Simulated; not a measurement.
# InSbTe3: what a guessed cell relaxes into

Where does this trial cell of InSbTe3 go when cell and atoms are let free?

Program: an electronic-structure code. Level of theory: DFT PBE, scalar-relativistic, plane waves, PAW. These are calculated values, not measurements.

### Step 1. The system as given

Symmetry: P3m1, No. 156, trigonal system. The conventional cell has a = 5.243 Å, b = 5.243 Å, c = 8.274 Å, α = 90.00°, β = 90.00°, γ = 120.00°. In (site symmetry 3m) is surrounded by 7 Te at 3.24 to 3.53 Å. Around Sb (site symmetry 3m) lie 7 Te at 3.28 to 3.55 Å. Te (site symmetry 3m) is surrounded by 3 In at 3.53 Å and 3 Sb at 3.55 Å. Around Te (site symmetry 3m) lie 3 In at 3.24 Å and 1 Sb at 3.43 Å. Around Te (site symmetry 3m) lie 3 Sb at 3.28 Å and 1 In at 3.32 Å.

As a file:

```cif
data_structure
_symmetry_space_group_name_H-M 'P3m1'
_symmetry_Int_Tables_number 156
_cell_length_a 5.2434
_cell_length_b 5.2434
_cell_length_c 8.2740
_cell_angle_alpha 90.000
_cell_angle_beta 90.000
_cell_angle_gamma 120.000
_cell_volume 197.00
loop_
_atom_site_label
_atom_site_type_symbol
_atom_site_symmetry_multiplicity
_atom_site_Wyckoff_symbol
_atom_site_fract_x
_atom_site_fract_y
_atom_site_fract_z
_atom_site_occupancy
In1 In 1 a 0.00000 0.00000 0.22507 1
Sb1 Sb 1 c 0.66667 0.33333 0.77965 1
Te1 Te 1 b 0.33333 0.66667 0.00449 1
Te2 Te 1 c 0.66667 0.33333 0.36494 1
Te3 Te 1 a 0.00000 0.00000 0.62586 1
```

The cell is invented: species swapped into a database cell of Mg3BiSb (P3m1, No. 156), with Te on the Mg sites, In on the Sb sites and Sb on the Bi sites. Lengths come from tabulated atomic sizes and are only a guess.

### Step 2. Probe: one point on a coarse mesh

Input file input.yaml:

```yaml
crystal:
  lattice:
    - [5.24336331, 0.0, 0.0]
    - [-2.62168165, 4.54088583, 0.0]
    - [0.0, 0.0, 8.27404487]
  atoms:
    - { symbol: In, position: [0.66666667, 0.33333333, 0.22507] }
    - { symbol: Sb, position: [0.33333333, 0.66666667, 0.77964503] }
    - { symbol: Te, position: [0.0, 0.0, 0.004493] }
    - { symbol: Te, position: [0.33333333, 0.66666667, 0.36493599] }
    - { symbol: Te, position: [0.66666667, 0.33333333, 0.62585598] }
basis:
  ecutwfc: 420
kpoints:
  mp_grid: { grid: [6, 6, 2] }
hamiltonian:
  xc: pbe
scf:
  occupations: { method: gaussian, width: 0.1 }
  lower_state_search: "off"
output:
  forces: true
  stress: true
  eigenvalues: true
```

Command:

```bash
$ dft run input.yaml --threads 1 --pin off --max-ram 2560MiB --backend cpu --events-out ev --progress --plain --runs-dir out
```

The log of the run, shortened:

```text
[...]
SCF converged after 8 iterations
Free energy (F): -33021.306653 eV
[...]
E sigma→0 (E₀):  -33021.295415 eV
Entropy (-TS):   -0.022478 eV (-4.496 meV/atom)
Fermi energy:    6.074836 eV
[...]
--- Forces (eV/Å), atoms counted from 1 ---
  atom   1  In    -0.00000000     0.00000000     0.00188929
  atom   2  Sb     0.00000000    -0.00000000    -0.21168419
  atom   3  Te    -0.00000000     0.00000000    -0.42234789
  atom   4  Te     0.00000000    -0.00000000     0.02677578
  atom   5  Te     0.00000000    -0.00000000     0.60534815
[...]
--- Stress (GPa, compression-positive) ---
       -5.900963      -0.000000      -0.000000
       -0.000000      -5.900963       0.000000
       -0.000000       0.000000      -2.149335
  P = ⅓ Tr σ = -4.6504 GPa (-46.504 kbar)
--- Band table (eV; the first three rows and the last of 14) ---
[...]
```

Run time: 17 s. Hardware: 1 thread of Intel Xeon at 2.50GHz (Skylake/Cascade Lake), shared host; peak memory 0.47 GiB.

Read-out: pressure -4.7 GPa, largest force 0.61 eV/Å, gap on this mesh none (metal). A cheap, loose relaxation comes first.

[end of part 1 of 3]
